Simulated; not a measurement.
# TaC5: a trial structure relaxed, part 2 of 3

Where does this trial cell of TaC5 go when cell and atoms are let free?

DFT PBE, scalar-relativistic, plane waves, PAW.

### 3 Rough relaxation on the coarse mesh

input.yaml: that of step 2 with these lines changed.

```diff
@@ -25 +25,6 @@
   eigenvalues: true
+relax:
+  adjacent_minimum: "off"
+  f_tol: 0.04
+  max_steps: 70
+  cell: { stress_tol: 0.4 }
```

Command:

```bash
> dft run input.yaml --threads 1 --pin off --max-ram 2560MiB --backend cpu --events-out ev --progress --plain --runs-dir out
```

Log:

```text
Warning: RAYON_NUM_THREADS=1 ignored (pool sized by the plan → 1); use --threads N
Engine: dft, x86_64-unknown-linux-gnu
Pseudopotentials: kind: paw
Pseudopotential: Ta, paw, valence charge 13, recommended cutoff 420 eV (normal), Ta.paw
Pseudopotential: C, paw, valence charge 4, recommended cutoff 420 eV (normal), C.paw
Functional definition: PBE
  parameter kappa = 0.804
  parameter beta = 0.06672455060314922
  exchange = pbe_x(kappa = kappa, mu = beta*pi^2/3)
  correlation = pbe_c(beta = beta)
Crystal: 6 atoms, lattice volume = 75.635 Å³
Basis set: ecut = 420 eV, 1459 PW (Γ), exchange–correlation on 64×64×64 points (8 copies of the dense FFT grid, shifted against one another)
Bands: 23, of which v1, the nominal top of the filled ones, is band 17 counted from 1 (16 counted from 0)
Symmetry: 24 space group operations
Space group: F-43m (ITA 216), of the structure as read, at distance tolerance 4.2e-5 Å
k-points: 8 of 64 (time reversal used)
Non-local potential: Ta, projectors of the file, l = 0: 3, l = 1: 2, l = 2: 2, l = 3: 1
Non-local potential: C, projectors of the file, l = 0: 2, l = 1: 2, l = 2: 1
PAW form: soft (Blöchl's): semilocal exchange-correlation on the pseudo side does not see the compensation charge
PAW one-centre angular grid: Ta, 590 points (default); XC on 64 Gauss nodes
PAW one-centre angular grid: C, 110 points (default); XC on 64 Gauss nodes
Initial density: superposition of atomic densities (neutral atoms: chi_scale 0, normalization atom), corrected by the library's trained network
Initial wavefunctions: pseudopotential atomic-orbital guess
Functional: x = pbe(κ = 0.804, μ = 0.2195149727645171), c = pbe(β = 0.06672455060314922)
SCF iter   1: F=—  HF=-11164.562718 eV  |F-HF|=—  |Δ(HF+E_count)|=         —  Δρ=3.56e-3  dr2=8.33e-3  ethr=1.77e-3  ⟨swp⟩=5.2  Hψ=754  notcnv=0
preconditioner: auto → Kerker (q_TF=auto, 2.376 Å⁻¹)  [metal: Δε(μ)=0.013 eV  Ē_g=6.765 eV  σ=0.100 eV  W_gap=0.07  n_scr=14 (ndim 8)  ℏωp=21.3 eV  f_vac=0.000  D(μ)=11.82/eV (n_scr^D=180)]
SCF iter   2: F=—  HF=-11164.563897 eV  |F-HF|=—  |Δ(HF+E_count)|=   1.18e-3  Δρ=2.14e-3  dr2=2.67e-3  ethr=2.52e-5  ⟨swp⟩=1.2  Hψ=261  notcnv=0
SCF iter   3: F=—  HF=-11164.564500 eV  |F-HF|=—  |Δ(HF+E_count)|=   6.03e-4  Δρ=3.47e-4  dr2=7.84e-5  ethr=8.10e-6  ⟨swp⟩=2.8  Hψ=283  notcnv=0
SCF iter   4: F=—  HF=-11164.564497 eV  |F-HF|=—  |Δ(HF+E_count)|=   3.10e-6  Δρ=6.54e-5  dr2=2.50e-6  ethr=2.38e-7  ⟨swp⟩=2.1  Hψ=267  notcnv=0
SCF iter   5: F=—  HF=-11164.564498 eV  |F-HF|=—  |Δ(HF+E_count)|=   8.48e-7  Δρ=1.49e-5  dr2=1.12e-7  ethr=7.58e-9  ⟨swp⟩=2.0  Hψ=275  notcnv=0
SCF iter   6: F=-11164.564498 eV  HF=-11164.564498 eV  |F-HF|=1.25e-9  |Δ(HF+E_count)|=   4.96e-8  Δρ=2.23e-6  dr2=2.46e-9  ethr=3.03e-10  ⟨swp⟩=6.9  Hψ=636  notcnv=0
SCF 1 converged in 6 iterations: F = -11164.564498 eV  dr2 = 2.46e-9
relax step   1: F+E_penalty+E_count = -11164.56449798 eV  Δ(F+E_penalty+E_count) = +0.000e0 eV  max|allowed force component| = 2.774e-1 eV/Å  Δτ_max = 0.0000 Å  P = -39.854 GPa  Ω = 75.635 Å³  (6 SCF iters, dr2 threshold 1.00e-7 eV, accepted)
Crystal: 6 atoms, lattice volume = 65.100 Å³
Basis set: ecut = 420 eV, 1243 PW (Γ), exchange–correlation on 64×64×64 points (8 copies of the dense FFT grid, shifted against one another)
Initial density: handed on by an earlier stage of this run
Initial wavefunctions: those handed on with the density
iter 1 solved again at ethr=3.91e-4 eV; its pass at ethr=3.10e-3 eV (dr2=1.29e-1 eV) is discarded
SCF iter   1: F=—  HF=-11167.215094 eV  |F-HF|=—  |Δ(HF+E_count)|=         —  Δρ=1.06e-2  dr2=1.26e-1  ethr=3.91e-4  ⟨swp⟩=1.0  Hψ=1136  notcnv=0
preconditioner: auto → none  [insulator: Δε(μ)=0.130 eV  Ē_g=7.515 eV  σ=0.100 eV  W_gap=0.62  n_scr=14 (ndim 8)  ℏωp=23.0 eV  f_vac=0.000  D(μ)=6.16/eV (n_scr^D=64)  ε∞_Penn≈10.4]
SCF iter   2: F=—  HF=-11167.203071 eV  |F-HF|=—  |Δ(HF+E_count)|=   1.20e-2  Δρ=3.49e-3  dr2=9.14e-3  ethr=3.81e-4  ⟨swp⟩=1.4  Hψ=200  notcnv=0
SCF iter   3: F=—  HF=-11167.202734 eV  |F-HF|=—  |Δ(HF+E_count)|=   3.37e-4  Δρ=1.32e-3  dr2=8.19e-4  ethr=2.77e-5  ⟨swp⟩=2.4  Hψ=254  notcnv=0
SCF iter   4: F=—  HF=-11167.202742 eV  |F-HF|=—  |Δ(HF+E_count)|=   8.11e-6  Δρ=3.17e-4  dr2=4.40e-5  ethr=2.48e-6  ⟨swp⟩=2.0  Hψ=259  notcnv=0
SCF iter   5: F=—  HF=-11167.202772 eV  |F-HF|=—  |Δ(HF+E_count)|=   3.01e-5  Δρ=7.08e-5  dr2=1.31e-6  ethr=1.33e-7  ⟨swp⟩=2.2  Hψ=276  notcnv=0
SCF iter   6: F=-11167.202774 eV  HF=-11167.202774 eV  |F-HF|=3.67e-8  |Δ(HF+E_count)|=   1.40e-6  Δρ=1.11e-5  dr2=2.71e-8  ethr=1.82e-9  ⟨swp⟩=5.4  Hψ=790  notcnv=0
SCF 2 converged in 6 iterations: F = -11167.202774 eV  dr2 = 2.71e-8
relax step   2: F+E_penalty+E_count = -11167.20277374 eV  Δ(F+E_penalty+E_count) = -2.638e0 eV  max|allowed force component| = 7.655e-1 eV/Å  Δτ_max = 0.0147 Å  P = -37.198 GPa  Ω = 65.100 Å³  energy of the carried Pulay correction = +2.189e-2 eV  (6 SCF iters, dr2 threshold 6.00e-7 eV, accepted)
Crystal: 6 atoms, lattice volume = 55.595 Å³
Basis set: ecut = 420 eV, 1067 PW (Γ), exchange–correlation on 64×64×64 points (8 copies of the dense FFT grid, shifted against one another)
iter 1 solved again at ethr=4.86e-4 eV; its pass at ethr=3.10e-3 eV (dr2=1.60e-1 eV) is discarded
SCF iter   1: F=—  HF=-11169.950904 eV  |F-HF|=—  |Δ(HF+E_count)|=         —  Δρ=2.03e-2  dr2=1.63e-1  ethr=4.86e-4  ⟨swp⟩=1.2  Hψ=1196  notcnv=0
preconditioner: auto → none  [insulator: Δε(μ)=0.133 eV  Ē_g=8.620 eV  σ=0.100 eV  W_gap=0.62  n_scr=14 (ndim 8)  ℏωp=24.9 eV  f_vac=0.000  D(μ)=4.21/eV (n_scr^D=58)  ε∞_Penn≈9.3]
SCF iter   2: F=—  HF=-11169.915654 eV  |F-HF|=—  |Δ(HF+E_count)|=   3.52e-2  Δρ=6.03e-3  dr2=1.26e-2  ethr=4.86e-4  ⟨swp⟩=2.0  Hψ=315  notcnv=0
SCF iter   3: F=—  HF=-11169.915298 eV  |F-HF|=—  |Δ(HF+E_count)|=   3.56e-4  Δρ=2.71e-3  dr2=1.62e-3  ethr=3.81e-5  ⟨swp⟩=2.2  Hψ=268  notcnv=0
SCF iter   4: F=—  HF=-11169.915513 eV  |F-HF|=—  |Δ(HF+E_count)|=   2.15e-4  Δρ=5.08e-4  dr2=5.14e-5  ethr=4.89e-6  ⟨swp⟩=2.4  Hψ=281  notcnv=0
SCF iter   5: F=—  HF=-11169.915522 eV  |F-HF|=—  |Δ(HF+E_count)|=   8.87e-6  Δρ=5.24e-5  dr2=5.94e-7  ethr=1.56e-7  ⟨swp⟩=1.6  Hψ=243  notcnv=0
SCF iter   6: F=-11169.915522 eV  HF=-11169.915522 eV  |F-HF|=3.74e-9  |Δ(HF+E_count)|=   2.01e-7  Δρ=6.33e-6  dr2=1.52e-8  ethr=1.80e-9  ⟨swp⟩=2.9  Hψ=657  notcnv=0
SCF 3 converged in 6 iterations: F = -11169.915522 eV  dr2 = 1.52e-8
relax step   3: F+E_penalty+E_count = -11169.91552221 eV  Δ(F+E_penalty+E_count) = -2.713e0 eV  max|allowed force component| = 1.813e0 eV/Å  Δτ_max = 0.0850 Å  P = -26.987 GPa  Ω = 55.595 Å³  energy of the carried Pulay correction = +4.468e-2 eV  (6 SCF iters, dr2 threshold 6.00e-7 eV, accepted)
Crystal: 6 atoms, lattice volume = 46.901 Å³
Basis set: ecut = 420 eV, 941 PW (Γ), exchange–correlation on 64×64×64 points (8 copies of the dense FFT grid, shifted against one another)
SCF iter   1: F=—  HF=-11173.303192 eV  |F-HF|=—  |Δ(HF+E_count)|=         —  Δρ=5.49e-2  dr2=1.86e0  ethr=3.10e-3  ⟨swp⟩=8.5  Hψ=1021  notcnv=0  defer=1
preconditioner: auto → none  [insulator: Δε(μ)=0.278 eV  Ē_g=10.681 eV  σ=0.100 eV  W_gap=0.58  n_scr=14 (ndim 8)  ℏωp=27.1 eV  f_vac=0.000  D(μ)=4.14/eV (n_scr^D=58)  ε∞_Penn≈7.4]
SCF iter   2: F=—  HF=-11172.875355 eV  |F-HF|=—  |Δ(HF+E_count)|=   4.28e-1  Δρ=1.67e-2  dr2=1.41e-1  ethr=3.10e-3  ⟨swp⟩=2.6  Hψ=347  notcnv=0  defer=12
SCF iter   3: F=—  HF=-11172.848282 eV  |F-HF|=—  |Δ(HF+E_count)|=   2.71e-2  Δρ=2.68e-3  dr2=1.60e-3  ethr=4.28e-4  ⟨swp⟩=2.1  Hψ=267  notcnv=0  defer=12
SCF iter   4: F=—  HF=-11172.848894 eV  |F-HF|=—  |Δ(HF+E_count)|=   6.12e-4  Δρ=5.30e-4  dr2=1.71e-4  ethr=4.85e-6  ⟨swp⟩=2.0  Hψ=273  notcnv=0  defer=12
SCF iter   5: F=—  HF=-11172.848841 eV  |F-HF|=—  |Δ(HF+E_count)|=   5.28e-5  Δρ=1.49e-4  dr2=9.75e-6  ethr=5.19e-7  ⟨swp⟩=2.0  Hψ=262  notcnv=0  defer=12
SCF iter   6: F=—  HF=-11172.848841 eV  |F-HF|=—  |Δ(HF+E_count)|=   2.34e-7  Δρ=4.16e-5  dr2=1.31e-6  ethr=1.82e-9  ⟨swp⟩=10.6  Hψ=982  notcnv=0
SCF iter   7: F=-11172.848841 eV  HF=-11172.848841 eV  |F-HF|=4.02e-8  |Δ(HF+E_count)|=   3.00e-7  Δρ=8.44e-6  dr2=4.72e-8  ethr=1.82e-9  ⟨swp⟩=4.8  Hψ=631  notcnv=0
SCF 4 converged in 7 iterations: F = -11172.848841 eV  dr2 = 4.72e-8
relax step   4: F+E_penalty+E_count = -11172.84884084 eV  Δ(F+E_penalty+E_count) = -2.933e0 eV  max|allowed force component| = 1.023e0 eV/Å  Δτ_max = 0.1900 Å  P = +9.443 GPa  Ω = 46.901 Å³  energy of the carried Pulay correction = +6.861e-2 eV  (7 SCF iters, dr2 threshold 6.00e-7 eV, accepted)
Crystal: 6 atoms, lattice volume = 48.286 Å³
iter 1 solved again at ethr=4.46e-4 eV; its pass at ethr=3.10e-3 eV (dr2=1.47e-1 eV) is discarded
SCF iter   1: F=—  HF=-11173.108355 eV  |F-HF|=—  |Δ(HF+E_count)|=         —  Δρ=1.33e-2  dr2=1.49e-1  ethr=4.46e-4  ⟨swp⟩=1.1  Hψ=1086  notcnv=0
preconditioner: auto → none  [insulator: Δε(μ)=0.271 eV  Ē_g=10.378 eV  σ=0.100 eV  W_gap=0.58  n_scr=14 (ndim 8)  ℏωp=26.7 eV  f_vac=0.000  D(μ)=4.16/eV (n_scr^D=58)  ε∞_Penn≈7.6]
SCF iter   2: F=—  HF=-11173.074979 eV  |F-HF|=—  |Δ(HF+E_count)|=   3.34e-2  Δρ=4.53e-3  dr2=1.59e-2  ethr=4.46e-4  ⟨swp⟩=2.5  Hψ=295  notcnv=0
SCF iter   3: F=—  HF=-11173.071466 eV  |F-HF|=—  |Δ(HF+E_count)|=   3.51e-3  Δρ=7.89e-4  dr2=1.86e-4  ethr=4.82e-5  ⟨swp⟩=2.2  Hψ=247  notcnv=0
SCF iter   4: F=—  HF=-11173.071438 eV  |F-HF|=—  |Δ(HF+E_count)|=   2.79e-5  Δρ=2.62e-4  dr2=1.58e-5  ethr=5.65e-7  ⟨swp⟩=2.0  Hψ=280  notcnv=0
iter 5 did not close the SCF: its close was put off for the readings that it lacked (scf_convergence_deferred on its scf_iter line)
SCF iter   5: F=-11173.071441 eV  HF=-11173.071440 eV  |F-HF|=1.88e-7  |Δ(HF+E_count)|=   2.48e-6  Δρ=4.09e-5  dr2=2.10e-7  ethr=4.80e-8  ⟨swp⟩=2.8  Hψ=270  notcnv=0
SCF iter   6: F=-11173.071441 eV  HF=-11173.071441 eV  |F-HF|=4.95e-9  |Δ(HF+E_count)|=   2.07e-7  Δρ=5.78e-6  dr2=4.05e-9  ethr=6.36e-10  ⟨swp⟩=3.1  Hψ=731  notcnv=0
SCF 5 converged in 6 iterations: F = -11173.071441 eV  dr2 = 4.05e-9
relax step   5: F+E_penalty+E_count = -11173.07144056 eV  Δ(F+E_penalty+E_count) = -2.226e-1 eV  max|allowed force component| = 1.383e-1 eV/Å  Δτ_max = 0.0446 Å  P = +6.566 GPa  Ω = 48.286 Å³  energy of the carried Pulay correction = +6.458e-2 eV  (6 SCF iters, dr2 threshold 6.00e-7 eV, accepted)
Crystal: 6 atoms, lattice volume = 49.561 Å³
iter 1 solved again at ethr=4.30e-6 eV; its pass at ethr=3.10e-3 eV (dr2=1.42e-3 eV) is discarded
SCF iter   1: F=—  HF=-11173.103449 eV  |F-HF|=—  |Δ(HF+E_count)|=         —  Δρ=1.71e-3  dr2=1.46e-3  ethr=4.30e-6  ⟨swp⟩=2.2  Hψ=1055  notcnv=0
preconditioner: auto → none  [insulator: Δε(μ)=0.241 eV  Ē_g=10.083 eV  σ=0.100 eV  W_gap=0.58  n_scr=14 (ndim 8)  ℏωp=26.4 eV  f_vac=0.000  D(μ)=4.19/eV (n_scr^D=58)  ε∞_Penn≈7.8]
SCF iter   2: F=—  HF=-11173.103257 eV  |F-HF|=—  |Δ(HF+E_count)|=   1.93e-4  Δρ=7.51e-4  dr2=2.08e-4  ethr=4.30e-6  ⟨swp⟩=1.6  Hψ=216  notcnv=0
SCF iter   3: F=—  HF=-11173.103245 eV  |F-HF|=—  |Δ(HF+E_count)|=   1.18e-5  Δρ=8.88e-5  dr2=2.41e-6  ethr=6.29e-7  ⟨swp⟩=2.4  Hψ=262  notcnv=0
iter 4 did not close the SCF: its close was put off for the readings that it lacked (scf_convergence_deferred on its scf_iter line)
SCF iter   4: F=-11173.103246 eV  HF=-11173.103246 eV  |F-HF|=1.61e-7  |Δ(HF+E_count)|=   9.22e-7  Δρ=2.49e-5  dr2=2.86e-7  ethr=7.29e-9  ⟨swp⟩=2.0  Hψ=277  notcnv=0
iter 5 did not close the SCF: its close was put off for the readings that it lacked (scf_convergence_deferred on its scf_iter line)
SCF iter   5: F=-11173.103246 eV  HF=-11173.103246 eV  |F-HF|=1.04e-9  |Δ(HF+E_count)|=   4.26e-8  Δρ=5.57e-6  dr2=8.97e-9  ethr=8.66e-10  ⟨swp⟩=2.0  Hψ=274  notcnv=0
SCF iter   6: F=-11173.103246 eV  HF=-11173.103246 eV  |F-HF|=4.37e-11  |Δ(HF+E_count)|=   4.94e-9  Δρ=7.21e-7  dr2=8.59e-11  ethr=2.72e-11  ⟨swp⟩=1.6  Hψ=570  notcnv=0
SCF 6 converged in 6 iterations: F = -11173.103246 eV  dr2 = 8.59e-11
relax step   6: F+E_penalty+E_count = -11173.10324577 eV  Δ(F+E_penalty+E_count) = -3.181e-2 eV  max|allowed force component| = 6.798e-2 eV/Å  Δτ_max = 0.0095 Å  P = +1.002 GPa  Ω = 49.561 Å³  energy of the carried Pulay correction = +6.094e-2 eV  (6 SCF iters, dr2 threshold 6.00e-7 eV, accepted)
Crystal: 6 atoms, lattice volume = 49.820 Å³
iter 1 solved again at ethr=2.15e-6 eV; its pass at ethr=3.10e-3 eV (dr2=7.10e-4 eV) is discarded
SCF iter   1: F=—  HF=-11173.104509 eV  |F-HF|=—  |Δ(HF+E_count)|=         —  Δρ=9.59e-4  dr2=7.95e-4  ethr=2.15e-6  ⟨swp⟩=2.8  Hψ=996  notcnv=0
preconditioner: auto → none  [insulator: Δε(μ)=0.224 eV  Ē_g=10.044 eV  σ=0.100 eV  W_gap=0.58  n_scr=14 (ndim 8)  ℏωp=26.3 eV  f_vac=0.000  D(μ)=4.22/eV (n_scr^D=58)  ε∞_Penn≈7.9]
SCF iter   2: F=—  HF=-11173.104346 eV  |F-HF|=—  |Δ(HF+E_count)|=   1.63e-4  Δρ=3.57e-4  dr2=9.71e-5  ethr=2.15e-6  ⟨swp⟩=2.4  Hψ=273  notcnv=0
SCF iter   3: F=—  HF=-11173.104316 eV  |F-HF|=—  |Δ(HF+E_count)|=   3.08e-5  Δρ=6.40e-5  dr2=1.14e-6  ethr=2.94e-7  ⟨swp⟩=2.8  Hψ=279  notcnv=0
iter 4 did not close the SCF: its close was put off for the readings that it lacked (scf_convergence_deferred on its scf_iter line)
SCF iter   4: F=-11173.104315 eV  HF=-11173.104315 eV  |F-HF|=8.15e-9  |Δ(HF+E_count)|=   1.77e-7  Δρ=1.96e-5  dr2=8.69e-8  ethr=3.46e-9  ⟨swp⟩=2.0  Hψ=276  notcnv=0
iter 5 did not close the SCF: its close was put off for the readings that it lacked (scf_convergence_deferred on its scf_iter line)
SCF iter   5: F=-11173.104315 eV  HF=-11173.104315 eV  |F-HF|=1.11e-9  |Δ(HF+E_count)|=   1.66e-8  Δρ=2.92e-6  dr2=1.13e-9  ethr=2.63e-10  ⟨swp⟩=2.8  Hψ=291  notcnv=0
SCF iter   6: F=-11173.104315 eV  HF=-11173.104315 eV  |F-HF|=1.64e-11  |Δ(HF+E_count)|=   1.13e-9  Δρ=2.59e-7  dr2=1.27e-11  ethr=3.43e-12  ⟨swp⟩=1.0  Hψ=486  notcnv=0
SCF 7 converged in 6 iterations: F = -11173.104315 eV  dr2 = 1.27e-11
relax step   7: F+E_penalty+E_count = -11173.10431538 eV  Δ(F+E_penalty+E_count) = -1.070e-3 eV  max|allowed force component| = 3.211e-3 eV/Å  Δτ_max = 0.0040 Å  P = +0.270 GPa  Ω = 49.820 Å³  energy of the carried Pulay correction = +6.021e-2 eV  (6 SCF iters, dr2 threshold 6.00e-7 eV, accepted)
Basis set: ecut = 420 eV, 941 PW (Γ), exchange–correlation on 60×60×60 points (8 copies of the dense FFT grid, shifted against one another)
Initial wavefunctions: pseudopotential atomic-orbital guess (no wavefunctions were taken with the density)
iter 1 solved again at ethr=2.00e-7 eV; its pass at ethr=3.10e-3 eV (dr2=6.60e-5 eV) is discarded
SCF iter   1: F=—  HF=-11173.089748 eV  |F-HF|=—  |Δ(HF+E_count)|=         —  Δρ=6.98e-4  dr2=3.41e-5  ethr=2.00e-7  ⟨swp⟩=3.0  Hψ=1276  notcnv=0
preconditioner: auto → none  [insulator: Δε(μ)=0.225 eV  Ē_g=10.037 eV  σ=0.100 eV  W_gap=0.58  n_scr=14 (ndim 8)  ℏωp=26.3 eV  f_vac=0.000  D(μ)=4.22/eV (n_scr^D=58)  ε∞_Penn≈7.9]
SCF iter   2: F=—  HF=-11173.089808 eV  |F-HF|=—  |Δ(HF+E_count)|=   5.97e-5  Δρ=3.48e-4  dr2=7.01e-6  ethr=1.03e-7  ⟨swp⟩=2.0  Hψ=284  notcnv=0
SCF iter   3: F=—  HF=-11173.089830 eV  |F-HF|=—  |Δ(HF+E_count)|=   2.24e-5  Δρ=3.10e-5  dr2=1.02e-7  ethr=2.12e-8  ⟨swp⟩=2.2  Hψ=282  notcnv=0
SCF iter   4: F=—  HF=-11173.089825 eV  |F-HF|=—  |Δ(HF+E_count)|=   5.35e-6  Δρ=5.77e-6  dr2=1.71e-8  ethr=3.08e-10  ⟨swp⟩=2.0  Hψ=277  notcnv=0
iter 5 did not close the SCF: its close was put off for the readings that it lacked (scf_convergence_deferred on its scf_iter line)
SCF iter   5: F=-11173.089825 eV  HF=-11173.089825 eV  |F-HF|=1.56e-10  |Δ(HF+E_count)|=   3.78e-9  Δρ=1.12e-6  dr2=2.08e-10  ethr=5.17e-11  ⟨swp⟩=2.0  Hψ=275  notcnv=0
SCF iter   6: F=-11173.089825 eV  HF=-11173.089825 eV  |F-HF|=0.00e0  |Δ(HF+E_count)|=  2.09e-10  Δρ=1.43e-7  dr2=4.70e-12  ethr=1.00e-12  ⟨swp⟩=2.0  Hψ=585  notcnv=0
SCF 8 converged in 6 iterations: F = -11173.089825 eV  dr2 = 4.70e-12
relax step   8: F+E_penalty+E_count = -11173.08982514 eV  Δ(F+E_penalty+E_count) = +1.449e-2 eV  max|allowed force component| = 1.465e-3 eV/Å  Δτ_max = 0.0000 Å  P = -0.191 GPa  Ω = 49.820 Å³  stress off target by 1.91e-1 GPa  SCF on the basis re-selected at this cell (its energy is not comparable with the rows above)  (6 SCF iters)
basis re-selected at this cell: Δ(F+E_penalty+E_count) = +1.449e-2 eV, ΔP = -0.461 GPa vs the last step (what re-selecting the basis moved, of the pressure what is left beyond the Pulay correction that the steps carried, after the strain that the cell walked since its last selection, with what the two solves' SCF thresholds leave and, on support functions, any second-order correction that the steps lacked; it is no measure of the basis error at this ecutwfc). The dense FFT grid was sized anew with the basis: this SCF ran on 30×30×30 points, the steps before it on 32×32×32, so part of this shift can come from that change (see relax.cell in the input reference). This SCF's stress stands 1.91e-1 GPa from its target on what of the cell is left free (relax.cell.stress_tol is 4.00e-1 GPa) and its largest allowed force component is 1.47e-3 eV/Å (relax.f_tol is 4.00e-2 eV/Å): within both
SCF converged after 6 iterations
Free energy (F): -11173.089825 eV
Harris-Foulkes:  -11173.089825 eV  (|F-HF|=0.00e0)
Internal energy: -11173.068743 eV  (E = F + TS)
E sigma→0 (E₀):  -11173.079284 eV
Entropy (-TS):   -0.021082 eV (-3.514 meV/atom)
Fermi energy:    14.439200 eV
--- Per-component energies (eV) ---
  E_band       = -50.932445
  E_kinetic    = 796.007176
  E_local      = -888.922856  (includes V_loc(G=0)·N_el)
  E_nonlocal   = 151.190785
  E_hartree    = 264.793499
  E_xc         = -456.466606
  E_vxc        = -498.998574  (∫ρ·V_xc dr)
  E_paw        = -8887.455630  (= ΣΔE_a)
  E_vpaw       = -139.796168  (= ΣTr[D̂ρ^β])
  E_aug_tail   = 0.000153  (compensation charges beyond the density's cutoff)
  E_ewald      = -2152.215265
  E_smearing   = -0.021082  (= −TS)
  E_closure    = 0.000000  (closes the sum)
  Σ components = -11173.089825   (vs F -11173.089825, Δ=0.00e0)
--- Forces (eV/Å), atoms counted from 1 ---
  atom   1  Ta    -0.00000000    -0.00000000    -0.00000000
  atom   2  C      0.00146548    -0.00146548     0.00146548
  atom   3  C     -0.00146548    -0.00146548    -0.00146548
  atom   4  C      0.00000000     0.00000000     0.00000000
  atom   5  C     -0.00146548     0.00146548     0.00146548
  atom   6  C      0.00146548     0.00146548    -0.00146548
  max |Σ_I F_I| component: 1.17e-16 eV/Å
--- Stress (GPa, compression-positive) ---
       -0.190966       0.000000       0.000000
        0.000000      -0.190966      -0.000000
        0.000000      -0.000000      -0.190966
  P = ⅓ Tr σ = -0.1910 GPa (-1.910 kbar)
--- Band table (eV; the first three rows and the last of 8) ---
  k-point 0: bands = ["-54.6025", "-21.0004", "-21.0004", "-21.0004", "-6.9102", "3.0921", "5.0413", "5.0413", "5.0413", "8.4119", "8.4119", "8.4119", "8.6212", "9.2021", "9.2021", "15.4904", "15.4904", "15.4904", "19.1457", "19.1457", "19.1457", "20.1108", "20.1108"]
  k-point 1: bands = ["-54.6021", "-21.0258", "-21.0035", "-21.0035", "-6.6782", "1.8312", "4.4241", "4.4241", "5.3787", "8.0143", "9.1589", "9.1589", "10.3852", "10.3852", "11.8192", "13.8254", "14.8735", "14.8735", "18.1682", "18.1682", "18.8127", "19.1715", "19.1715"]
  k-point 2: bands = ["-54.6017", "-21.0510", "-21.0066", "-21.0066", "-6.4247", "0.9652", "3.9810", "3.9810", "5.2037", "9.3397", "10.0415", "10.0415", "12.0407", "12.0998", "12.0998", "13.3351", "13.3351", "14.6491", "17.0435", "17.0435", "17.7588", "18.8029", "18.8029"]
  k-point 7: bands = ["-54.6015", "-21.0328", "-21.0307", "-21.0194", "-6.4098", "1.7353", "3.0220", "3.1977", "7.6329", "8.4231", "8.6886", "9.1442", "11.1466", "13.1970", "13.7682", "13.7988", "13.8194", "15.8310", "16.1012", "17.3159", "17.9827", "18.5351", "19.3497"]
--- Relaxed structure (7 steps of the walk, 7 accepted, 1 SCFs on fresh bases) ---
  F+E_penalty+E_count = -11173.08982514 eV   max|allowed force component| = 1.465e-3 eV/Å   (the final SCF, on the basis selected at the relaxed cell)
  cell:  # Å, volume = 49.8199 Å³
    - [-1.5327981030249377e-33, 2.9205022935504004, 2.9205022935504004]
    - [2.9205022935504004, 1.6093384361935615e-33, 2.9205022935504004]
    - [2.9205022935504004, 2.9205022935504004, -1.1549030697079778e-33]
  atoms:
    - { symbol: Ta, position: [3.092989377658488e-17, 3.092989377658488e-17, 3.0671487739368334e-17] }
    - { symbol: C, position: [0.40571750821293556, 0.7828474753611943, 0.4057175082129355] }
    - { symbol: C, position: [0.40571750821293556, 0.40571750821293556, 0.40571750821293556] }
    - { symbol: C, position: [0.75, 0.75, 0.75] }
    - { symbol: C, position: [0.7828474753611943, 0.40571750821293556, 0.4057175082129355] }
    - { symbol: C, position: [0.40571750821293556, 0.40571750821293556, 0.7828474753611943] }
```

Wall time 47 s (1 thread of Intel Xeon at 2.50GHz (Skylake/Cascade Lake), shared host); peak memory 0.35 GiB.

Step by step:

| step | energy from step 1 (eV/cell) | largest force component (eV/Å) | pressure (GPa) | volume (Å³) |
| --- | --- | --- | --- | --- |
| 1 | 0.0000 | 0.2774 | -39.85 | 75.64 |
| 2 | -2.6383 | 0.7655 | -37.20 | 65.10 |
| 3 | -5.3510 | 1.8130 | -26.99 | 55.59 |
| 4 | -8.2843 | 1.0235 | 9.44 | 46.90 |
| 5 | -8.5069 | 0.1383 | 6.57 | 48.29 |
| 6 | -8.5387 | 0.0680 | 1.00 | 49.56 |
| 7 | -8.5398 | 0.0032 | 0.27 | 49.82 |
| 8 | -8.5253 | 0.0015 | -0.19 | 49.82 |

Step 1 is the start. Step 8 repeats the geometry before it on a plane-wave basis chosen anew for that cell, so its energy need not be comparable with the rows above.

Lengths and angles in the start's conventional setting:

|  | before | after | change |
| --- | --- | --- | --- |
| a (Å) | 6.713 | 5.841 | -13.0 % |
| b (Å) | 6.713 | 5.841 | -13.0 % |
| c (Å) | 6.713 | 5.841 | -13.0 % |
| volume (Å³/atom) | 12.61 | 8.30 | -34.1 % |
| shortest distance (Å) | 2.358 | 1.558 | -33.9 % |
| space group (0.01 Å) | F-43m | F-43m | same |

Forces and stress were held to the start's 24 operations: a distortion of lower symmetry was not tested.

(Part 2 of 3 ends here.)
